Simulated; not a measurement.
**C4H7ClO3Ti: single points with varied inputs**

How do the results and run time of C4H7ClO3Ti respond when the settings are drawn wide?

Method: the settings change from run to run; program: unnamed code, Gaussian basis.

### 1 The geometry

An earlier PBE0-D4 in a triple-zeta def2 set relaxation fixed the geometry.

SMILES `[CH3][Ti-]1([OH])([Cl])[O]C=CC=[O+]1`, 16 atoms, charge 0, spin multiplicity 1.

Atoms are counted from 1 here; the program's logs count them from 0.

Bond lengths: C1–Ti2 2.072 Å, C1–H10 1.091 Å, C1–H11 1.090 Å, C1–H12 1.096 Å, Ti2–O3 1.783 Å, Ti2–Cl4 2.246 Å, Ti2–O5 1.985 Å, Ti2–O9 2.041 Å, O3–H13 0.960 Å, O5–C6 1.268 Å, C6–C7 1.382 Å, C6–H14 1.095 Å, C7–C8 1.393 Å, C7–H15 1.080 Å, C8–O9 1.256 Å, C8–H16 1.097 Å. Angles: Ti2–C1–H10 109.7°, Ti2–C1–H11 110.5°, Ti2–C1–H12 106.3°, H10–C1–H11 111.0°, H10–C1–H12 109.3°, H11–C1–H12 109.9°, C1–Ti2–O3 109.9°, C1–Ti2–Cl4 93.2°, C1–Ti2–O5 124.5°, C1–Ti2–O9 82.9°, O3–Ti2–Cl4 101.4°, O3–Ti2–O5 123.7°, O3–Ti2–O9 92.7°, Cl4–Ti2–O5 89.9°, Cl4–Ti2–O9 165.9°, O5–Ti2–O9 81.3°, Ti2–O3–H13 127.3°, Ti2–O5–C6 134.9° and more.

Coordinates:

```
C     1.18320   -1.39584   -1.38948
Ti    1.07331    0.30822   -0.21653
O     2.30266    0.23767    1.07237
Cl    2.11066    1.58280   -1.74756
O    -0.45845    1.57127   -0.20957
C    -1.64878    1.53098    0.22533
C    -2.21613    0.46952    0.90472
C    -1.44678   -0.65397    1.19968
O    -0.25170   -0.81996    0.85014
H     2.12769   -1.40730   -1.93444
H     1.07522   -2.28944   -0.77466
H     0.35385   -1.33233   -2.10353
H     3.15572    0.67702    1.08777
H    -2.24807    2.42926    0.04378
H    -3.23957    0.53003    1.24509
H    -1.89583   -1.46062    1.79128
```

### 2 RPBE/def2-TZVPP

Set apart from the defaults: density fitting with def2-universal-jkfit, high accuracy.

File in.yaml:

```yaml
crystal:
  periodic: [false, false, false]
  atoms:
    - {symbol: C, position_ang: [1.183199, -1.395841, -1.389475]}
    - {symbol: Ti, position_ang: [1.073307, 0.308219, -0.216533]}
    - {symbol: O, position_ang: [2.302659, 0.237667, 1.072373]}
    - {symbol: Cl, position_ang: [2.110656, 1.582799, -1.747559]}
    - {symbol: O, position_ang: [-0.458454, 1.571268, -0.209566]}
    - {symbol: C, position_ang: [-1.648776, 1.530982, 0.225330]}
    - {symbol: C, position_ang: [-2.216133, 0.469521, 0.904715]}
    - {symbol: C, position_ang: [-1.446778, -0.653965, 1.199683]}
    - {symbol: O, position_ang: [-0.251695, -0.819961, 0.850141]}
    - {symbol: H, position_ang: [2.127694, -1.407300, -1.934444]}
    - {symbol: H, position_ang: [1.075218, -2.289442, -0.774659]}
    - {symbol: H, position_ang: [0.353855, -1.332332, -2.103532]}
    - {symbol: H, position_ang: [3.155720, 0.677023, 1.087769]}
    - {symbol: H, position_ang: [-2.248070, 2.429258, 0.043785]}
    - {symbol: H, position_ang: [-3.239571, 0.530028, 1.245089]}
    - {symbol: H, position_ang: [-1.895833, -1.460623, 1.791280]}
basis:
  gaussian: {orbitals: def2-TZVPP, fitting: {mean_field: def2-universal-jkfit}}
hamiltonian: {xc: {name: RPBE}}
accuracy: high
output: {forces: true}
```

Run with:

```console
$ dft run in.yaml --threads 4 --pin off --events-out ev --progress --plain --max-ram 66560MiB --backend cuda --devices 0, --max-vram 37GiB
```

What it wrote, shortened:

```text
Functional definition: RPBE
  name "RPBE"
  cite "Hammer, Hansen & Nørskov, Phys. Rev. B 59, 7413 (1999) doi:10.1103/PhysRevB.59.7413"
  cite "Perdew, Burke & Ernzerhof, Phys. Rev. Lett. 77, 3865 (1996) doi:10.1103/PhysRevLett.77.3865"
[...]
1049 factors; integrals over basis functions are off by at most 1.4e0 eV
[...]
mean field -46048.11939924 eV, -1692.2371753858 hartree, gradient 2.0e-8 eV, S^2 0.000000; 0 other end points of the search recorded, 0 dependent functions left out
[...]
reference -46048.11940483 eV, -1692.2371755910 hartree; 47, 47 occupied and 374, 374 virtual orbitals, 1049 factors
Total energy: -46048.11940483 eV, -1692.2371755910 hartree
Atom 0 at     1.183199    -1.395841    -1.389475 Å, force     0.013445    -0.273550    -0.159933 eV/Å
Atom 1 at     1.073307     0.308219    -0.216533 Å, force    -0.128401     0.145195    -0.285355 eV/Å
Atom 2 at     2.302659     0.237667     1.072373 Å, force     0.229053    -0.245512     0.662914 eV/Å
Atom 3 at     2.110656     1.582799    -1.747559 Å, force     0.246740     0.315221    -0.352364 eV/Å
Atom 4 at    -0.458454     1.571268    -0.209566 Å, force     0.720206     0.446902    -0.402056 eV/Å
Atom 5 at    -1.648776     1.530982     0.225330 Å, force    -0.675976     0.355060     0.065113 eV/Å
Atom 6 at    -2.216133     0.469521     0.904715 Å, force    -0.426958    -0.051777     0.132970 eV/Å
Atom 7 at    -1.446778    -0.653965     1.199683 Å, force    -0.759273    -0.238271     0.380107 eV/Å
Atom 8 at    -0.251695    -0.819961     0.850141 Å, force     0.938418    -0.443869    -0.087190 eV/Å
Atom 9 at     2.127694    -1.407300    -1.934444 Å, force     0.211901    -0.034855    -0.122232 eV/Å
Atom 10 at     1.075218    -2.289442    -0.774659 Å, force    -0.007761    -0.238634     0.090984 eV/Å
Atom 11 at     0.353855    -1.332332    -2.103532 Å, force    -0.177347    -0.010690    -0.167359 eV/Å
Atom 12 at     3.155720     0.677023     1.087769 Å, force     0.400368     0.223362     0.016256 eV/Å
Atom 13 at    -2.248070     2.429258     0.043785 Å, force    -0.174801     0.257537    -0.044548 eV/Å
Atom 14 at    -3.239571     0.530028     1.245089 Å, force    -0.269045     0.015072     0.091821 eV/Å
Atom 15 at    -1.895833    -1.460623     1.791280 Å, force    -0.140570    -0.221191     0.180873 eV/Å
Dipole moment:    -0.650368    -0.030674     0.460320 e Å
```

Wall time 5.5 s (1 × H100 (card shared with other runs) with 4 threads of AMD EPYC 7R13, shared host).

Largest force 1.042 eV/Å, dipole 3.83 D.

### 3 B3LYP/cc-pVDZ

This run has charge -1, multiplicity 2, coordinates scaled by 0.96, high accuracy.

File in.yaml:

```yaml
crystal:
  periodic: [false, false, false]
  atoms:
    - {symbol: C, position_ang: [1.135871, -1.340008, -1.333896]}
    - {symbol: Ti, position_ang: [1.030375, 0.295890, -0.207871]}
    - {symbol: O, position_ang: [2.210553, 0.228160, 1.029478]}
    - {symbol: Cl, position_ang: [2.026230, 1.519487, -1.677657]}
    - {symbol: O, position_ang: [-0.440116, 1.508418, -0.201184]}
    - {symbol: C, position_ang: [-1.582825, 1.469743, 0.216317]}
    - {symbol: C, position_ang: [-2.127487, 0.450741, 0.868526]}
    - {symbol: C, position_ang: [-1.388907, -0.627807, 1.151696]}
    - {symbol: O, position_ang: [-0.241628, -0.787163, 0.816136]}
    - {symbol: H, position_ang: [2.042587, -1.351008, -1.857066]}
    - {symbol: H, position_ang: [1.032209, -2.197864, -0.743673]}
    - {symbol: H, position_ang: [0.339701, -1.279039, -2.019390]}
    - {symbol: H, position_ang: [3.029491, 0.649942, 1.044258]}
    - {symbol: H, position_ang: [-2.158147, 2.332087, 0.042033]}
    - {symbol: H, position_ang: [-3.109988, 0.508827, 1.195286]}
    - {symbol: H, position_ang: [-1.820000, -1.402198, 1.719629]}
basis:
  gaussian: {orbitals: cc-pVDZ}
total_charge: -1
magnetization: {spin_polarized: true, initial_magnetization: 1}
hamiltonian: {xc: {name: B3LYP}}
accuracy: high
output: {forces: true}
```

Run with:

```console
$ dft run in.yaml --threads 4 --pin off --events-out ev --progress --plain --max-ram 66560MiB --backend cpu
```

What it wrote, shortened:

```text
Functional definition: B3LYP
  name "B3LYP"
  cite "Stephens, Devlin, Chabalowski & Frisch, J. Phys. Chem. 98, 11623 (1994) doi:10.1021/j100096a001"
  cite "Becke, Phys. Rev. A 38, 3098 (1988) doi:10.1103/PhysRevA.38.3098"
  cite "Lee, Yang & Parr, Phys. Rev. B 37, 785 (1988) doi:10.1103/PhysRevB.37.785"
  cite "Vosko, Wilk & Nusair, Can. J. Phys. 58, 1200 (1980) doi:10.1139/p80-159"
[...]
4760 factors; integrals over basis functions are off by at most 9.9e-9 eV
[...]
mean field -46047.19480736 eV, -1692.2031972609 hartree, gradient 8.9e-8 eV, S^2 0.757461; 4 other end points of the search recorded, 0 dependent functions left out
[...]
reference -46047.19485841 eV, -1692.2031991369 hartree; 48, 47 occupied and 146, 147 virtual orbitals, 4760 factors
Total energy: -46047.19485841 eV, -1692.2031991369 hartree
[...]
Atom 6 at    -2.127487     0.450741     0.868526 Å, force    -1.666071     0.214182     0.494170 eV/Å
Atom 7 at    -1.388907    -0.627807     1.151696 Å, force    -3.315630    -1.298002     1.621083 eV/Å
Atom 8 at    -0.241628    -0.787163     0.816136 Å, force     5.907715    -0.925326    -1.065125 eV/Å
Atom 9 at     2.042587    -1.351008    -1.857066 Å, force     1.855496    -0.213945    -1.258530 eV/Å
Atom 10 at     1.032209    -2.197864    -0.743673 Å, force    -0.178842    -1.788552     1.172712 eV/Å
Atom 11 at     0.339701    -1.279039    -2.019390 Å, force    -1.555254     0.102302    -1.376865 eV/Å
Atom 12 at     3.029491     0.649942     1.044258 Å, force     2.573080     1.264248     0.019581 eV/Å
Atom 13 at    -2.158147     2.332087     0.042033 Å, force    -1.386952     1.845615    -0.391049 eV/Å
Atom 14 at    -3.109988     0.508827     1.195286 Å, force    -2.162782     0.133836     0.716002 eV/Å
Atom 15 at    -1.820000    -1.402198     1.719629 Å, force    -1.075829    -1.701226     1.196336 eV/Å
Dipole moment:    -0.339530     0.050192     0.379649 e Å
```

It took 53 s on 4 threads of AMD EPYC 7R13, shared host; peak memory 2.2 GiB.

Largest force 6.074 eV/Å, ⟨S²⟩ 0.757.

### 4 HSE06/def2-TZVPD

Options: atoms shaken by 0.08 Å, finite nuclei, D3(BJ) with three-body dispersion, the search for lower states set to full.

File in.yaml:

```yaml
crystal:
  periodic: [false, false, false]
  atoms:
    - {symbol: C, position_ang: [1.291449, -1.417594, -1.410608]}
    - {symbol: Ti, position_ang: [1.074645, 0.420390, -0.107946]}
    - {symbol: O, position_ang: [2.207478, 0.294585, 1.056309]}
    - {symbol: Cl, position_ang: [2.025811, 1.602066, -1.705683]}
    - {symbol: O, position_ang: [-0.459397, 1.553697, -0.112106]}
    - {symbol: C, position_ang: [-1.653137, 1.607567, 0.213133]}
    - {symbol: C, position_ang: [-2.132930, 0.562849, 0.902893]}
    - {symbol: C, position_ang: [-1.397348, -0.687236, 1.063353]}
    - {symbol: O, position_ang: [-0.202601, -0.883682, 0.891005]}
    - {symbol: H, position_ang: [1.965902, -1.523562, -2.061323]}
    - {symbol: H, position_ang: [0.965547, -2.103892, -0.688617]}
    - {symbol: H, position_ang: [0.364982, -1.316777, -2.091970]}
    - {symbol: H, position_ang: [3.192263, 0.551670, 1.051855]}
    - {symbol: H, position_ang: [-2.264134, 2.391855, 0.009920]}
    - {symbol: H, position_ang: [-3.297380, 0.628276, 1.200684]}
    - {symbol: H, position_ang: [-1.875374, -1.394162, 1.851351]}
basis:
  gaussian: {orbitals: def2-TZVPD, nuclear_model: gaussian}
hamiltonian: {xc: {name: HSE06}, dispersion: d3bjatm}
scf: {lower_state_search: full}
```

Run with:

```console
$ dft run in.yaml --threads 4 --pin off --events-out ev --progress --plain --max-ram 66560MiB --backend cuda --devices 0, --max-vram 37GiB
```

What it wrote, shortened:

```text
Functional definition: HSE06
  name "HSE06"
  cite "Heyd, Scuseria & Ernzerhof, J. Chem. Phys. 118, 8207 (2003) doi:10.1063/1.1564060"
  cite "Krukau, Vydrov, Izmaylov & Scuseria, J. Chem. Phys. 125, 224106 (2006) doi:10.1063/1.2404663"
  cite "Heyd & Scuseria, J. Chem. Phys. 120, 7274 (2004) doi:10.1063/1.1668634"
  cite "Ernzerhof & Perdew, J. Chem. Phys. 109, 3313 (1998) doi:10.1063/1.476928"
  cite "Perdew, Burke & Ernzerhof, Phys. Rev. Lett. 77, 3865 (1996) doi:10.1103/PhysRevLett.77.3865"
  parent pbe
[...]
  # The whole range is PBE's own exchange, as in plane waves. The composition of these papers is wPBEh.
[...]
2403 factors; their error is unknown
238 factors; integrals over basis functions are off by at most 6.6e-7 eV
[...]
mean field -46025.56157235 eV, -1691.4081905378 hartree, gradient 3.3e-5 eV, S^2 0.000000; 4 other end points of the search recorded, 0 dependent functions left out
reference -46025.56165362 eV, -1691.4081935243 hartree; 47, 47 occupied and 378, 378 virtual orbitals, 2403 factors
Total energy: -46025.92235397 eV, -1691.4214490178 hartree
```

It took 18 s on 1 × H100 (card shared with other runs) with 4 threads of AMD EPYC 7R13, shared host.

### 5 MP2/pcseg-2

Set apart from the defaults: atoms shaken by 0.15 Å, correlated electrons set to outside_noble_gas.

File in.yaml:

```yaml
crystal:
  periodic: [false, false, false]
  atoms:
    - {symbol: C, position_ang: [0.909240, -1.411350, -1.432136]}
    - {symbol: Ti, position_ang: [1.243281, -0.021554, -0.080798]}
    - {symbol: O, position_ang: [2.276454, 0.219462, 1.113340]}
    - {symbol: Cl, position_ang: [2.209112, 1.795822, -2.179240]}
    - {symbol: O, position_ang: [-0.642285, 1.601888, -0.310948]}
    - {symbol: C, position_ang: [-1.754300, 1.693194, 0.154197]}
    - {symbol: C, position_ang: [-2.198876, 0.492429, 1.020226]}
    - {symbol: C, position_ang: [-1.433040, -0.692500, 0.981764]}
    - {symbol: O, position_ang: [-0.077549, -0.858003, 0.844466]}
    - {symbol: H, position_ang: [1.737428, -1.229562, -1.960233]}
    - {symbol: H, position_ang: [1.275448, -2.178685, -0.876816]}
    - {symbol: H, position_ang: [0.182144, -1.290005, -1.959362]}
    - {symbol: H, position_ang: [3.553780, 0.355167, 1.077190]}
    - {symbol: H, position_ang: [-2.300431, 2.328167, -0.092561]}
    - {symbol: H, position_ang: [-3.049187, 0.566751, 1.232030]}
    - {symbol: H, position_ang: [-2.089769, -1.458587, 1.571627]}
basis:
  gaussian: {orbitals: pcseg-2}
hamiltonian: {xc: {name: HF}}
correlation: {method: mp2, electrons: outside_noble_gas}
output: {forces: true}
```

Same command.

What it wrote, shortened:

```text
Functional definition: HF
  name "HF"
  cite "Fock, Z. Phys. 61, 126 (1930) doi:10.1007/BF01340294"
  parent pbe
[...]
2481 factors; integrals over basis functions are off by at most 1.2e-3 eV
[...]
mean field -45932.22651077 eV, -1687.9781902894 hartree, gradient 2.8e-6 eV, S^2 0.000000; 1 other end points of the search recorded, 0 dependent functions left out; unrestricted orbitals would lower it
21 core orbitals not correlated: weight in the atoms' cores, before any rotation towards them, 0.975 or more for the frozen orbitals, at most 0.020 for the correlated occupied ones
reference -45932.22651077 eV, -1687.9781902894 hartree; 26, 26 occupied and 351, 351 virtual orbitals, 2481 factors
second order -45.83418968 eV of doubles, -0.00000000 eV of singles
[...]
Total energy: -45978.06070045 eV, -1689.6625656928 hartree
[...]
Atom 6 at    -2.198876     0.492429     1.020226 Å, force    14.267252     0.424475    -6.192606 eV/Å
Atom 7 at    -1.433040    -0.692500     0.981764 Å, force    -1.603894     0.976491     3.313017 eV/Å
Atom 8 at    -0.077549    -0.858003     0.844466 Å, force    -4.049014     0.129669     0.858598 eV/Å
Atom 9 at     1.737428    -1.229562    -1.960233 Å, force     3.306146     1.054487    -2.942906 eV/Å
Atom 10 at     1.275448    -2.178685    -0.876816 Å, force    -0.529095    -3.341811     1.475234 eV/Å
Atom 11 at     0.182144    -1.290005    -1.959362 Å, force    -8.927155     0.525990    -5.418196 eV/Å
Atom 12 at     3.553780     0.355167     1.077190 Å, force    -5.687294    -0.724497     0.253532 eV/Å
Atom 13 at    -2.300431     2.328167    -0.092561 Å, force    -8.989617    10.610529    -3.695642 eV/Å
Atom 14 at    -3.049187     0.566751     1.232030 Å, force   -12.791189    -0.171652     3.669478 eV/Å
Atom 15 at    -2.089769    -1.458587     1.571627 Å, force     2.100319     0.385719    -1.434818 eV/Å
Dipole moment:    -0.587311    -0.601990     1.251394 e Å
```

It took 8 s on 1 × H100 (card shared with other runs) with 4 threads of AMD EPYC 7R13, shared host; peak host memory 1.5 GiB.

Largest force 17.004 eV/Å, dipole 7.24 D.

### 6 CAM-B3LYP/def2-SVPD

This run has charge +1, multiplicity 2, atoms shaken by 0.08 Å, D3(BJ) with three-body dispersion.

File in.yaml:

```yaml
crystal:
  periodic: [false, false, false]
  atoms:
    - {symbol: C, position_ang: [1.292413, -1.459372, -1.356393]}
    - {symbol: Ti, position_ang: [1.076818, 0.257498, -0.294407]}
    - {symbol: O, position_ang: [2.405262, 0.373582, 1.016207]}
    - {symbol: Cl, position_ang: [2.195959, 1.564344, -1.853081]}
    - {symbol: O, position_ang: [-0.411199, 1.582347, -0.107116]}
    - {symbol: C, position_ang: [-1.739833, 1.560280, 0.144253]}
    - {symbol: C, position_ang: [-2.337019, 0.467021, 0.914897]}
    - {symbol: C, position_ang: [-1.275836, -0.583511, 1.370809]}
    - {symbol: O, position_ang: [-0.152794, -0.920297, 1.023210]}
    - {symbol: H, position_ang: [2.219713, -1.432141, -1.945749]}
    - {symbol: H, position_ang: [1.198812, -2.174652, -0.870818]}
    - {symbol: H, position_ang: [0.443618, -1.408769, -2.034513]}
    - {symbol: H, position_ang: [3.269833, 0.589847, 1.138633]}
    - {symbol: H, position_ang: [-2.253899, 2.440575, 0.020257]}
    - {symbol: H, position_ang: [-3.200390, 0.583321, 1.280891]}
    - {symbol: H, position_ang: [-1.806914, -1.519432, 1.971161]}
basis:
  gaussian: {orbitals: def2-SVPD}
total_charge: 1
magnetization: {spin_polarized: true, initial_magnetization: 1}
hamiltonian: {xc: {name: CAM-B3LYP}, dispersion: d3bjatm}
output: {forces: true}
```

Run with:

```console
$ dft run in.yaml --threads 4 --pin off --events-out ev --progress --plain --max-ram 66560MiB --backend cpu
```

What it wrote:

```text
Functional definition: CAM-B3LYP
  name "CAM-B3LYP"
  cite "Yanai, Tew & Handy, Chem. Phys. Lett. 393, 51 (2004) doi:10.1016/j.cplett.2004.06.011"
  cite "Iikura, Tsuneda, Yanai & Hirao, J. Chem. Phys. 115, 3540 (2001) doi:10.1063/1.1383587"
  cite "Becke, Phys. Rev. A 38, 3098 (1988) doi:10.1103/PhysRevA.38.3098"
  cite "Lee, Yang & Parr, Phys. Rev. B 37, 785 (1988) doi:10.1103/PhysRevB.37.785"
  cite "Vosko, Wilk & Nusair, Can. J. Phys. 58, 1200 (1980) doi:10.1139/p80-159"
  parameter alpha = 0.19
  parameter beta = 0.46
  parameter omega = 0.33/bohr
  parameter ac = 0.81
  # Exact exchange under (alpha + beta erf(omega r))/r, Becke's under what is left of 1/r.
  exchange = (1 - alpha - beta)*b88_x + beta*b88_x_sr(omega) + alpha*exact_x + beta*exact_x_lr(omega)
  correlation = (1 - ac)*vwn5_c + ac*lyp_c
2631 factors; integrals over basis functions are off by at most 9.9e-4 eV
830 factors; integrals over basis functions are off by at most 2.2e-5 eV
mean field evaluation 1: about -45988.8398 eV, gradient 8.1e1 eV
mean field evaluation 2: about -45657.4434 eV, gradient 3.0e2 eV
mean field evaluation 4: about -46002.1954 eV, gradient 5.7e1 eV
mean field evaluation 8: about -46015.3744 eV, gradient 1.0e0 eV
mean field evaluation 16: about -46015.5205 eV, gradient 3.6e-2 eV
mean field evaluation 32: about -46015.5206 eV, gradient 2.4e-4 eV
mean field -46015.52058663 eV, -1691.0391911185 hartree, gradient 4.5e-5 eV, S^2 0.781968; 6 other end points of the search recorded, 0 dependent functions left out
the calculation of the forces begins
reference -46015.52076487 eV, -1691.0391976687 hartree; 47, 46 occupied and 219, 220 virtual orbitals, 2631 factors
Total energy: -46015.92975872 eV, -1691.0542279154 hartree
Atom 0 at     1.292413    -1.459372    -1.356393 Å, force     1.515058    12.352507    -8.240663 eV/Å
Atom 1 at     1.076818     0.257498    -0.294407 Å, force     5.037974     1.183449     1.000487 eV/Å
Atom 2 at     2.405262     0.373582     1.016207 Å, force    -6.581483    -1.612891    -2.474203 eV/Å
Atom 3 at     2.195959     1.564344    -1.853081 Å, force    -1.092411    -0.831597     0.866128 eV/Å
Atom 4 at    -0.411199     1.582347    -0.107116 Å, force    -6.039121    -0.275481     0.530044 eV/Å
Atom 5 at    -1.739833     1.560280     0.144253 Å, force     5.696514    -2.857557     1.048759 eV/Å
Atom 6 at    -2.337019     0.467021     0.914897 Å, force    11.699838     0.080108    -3.999723 eV/Å
Atom 7 at    -1.275836    -0.583511     1.370809 Å, force    -3.971402    -4.678771     1.333714 eV/Å
Atom 8 at    -0.152794    -0.920297     1.023210 Å, force    -0.531027     2.337656    -0.703261 eV/Å
Atom 9 at     2.219713    -1.432141    -1.945749 Å, force    -0.121253     0.070188     0.182069 eV/Å
Atom 10 at     1.198812    -2.174652    -0.870818 Å, force    -1.352521   -12.600802     8.821233 eV/Å
Atom 11 at     0.443618    -1.408769    -2.034513 Å, force    -0.429495     0.265422    -0.538828 eV/Å
Atom 12 at     3.269833     0.589847     1.138633 Å, force     4.078367     1.102036     0.485973 eV/Å
Atom 13 at    -2.253899     2.440575     0.020257 Å, force    -1.443978     2.515495    -0.842337 eV/Å
Atom 14 at    -3.200390     0.583321     1.280891 Å, force    -7.396101     0.301648     3.226905 eV/Å
Atom 15 at    -1.806914    -1.519432     1.971161 Å, force     0.931040     2.648591    -0.696297 eV/Å
Dipole moment:    -2.079285    -0.229699     0.856312 e Å
```

Wall time 42 s (4 threads of AMD EPYC 7R13, shared host); peak memory 2.2 GiB.

Largest force 15.441 eV/Å, ⟨S²⟩ 0.782.

(Part 1 of 2 ends here.)
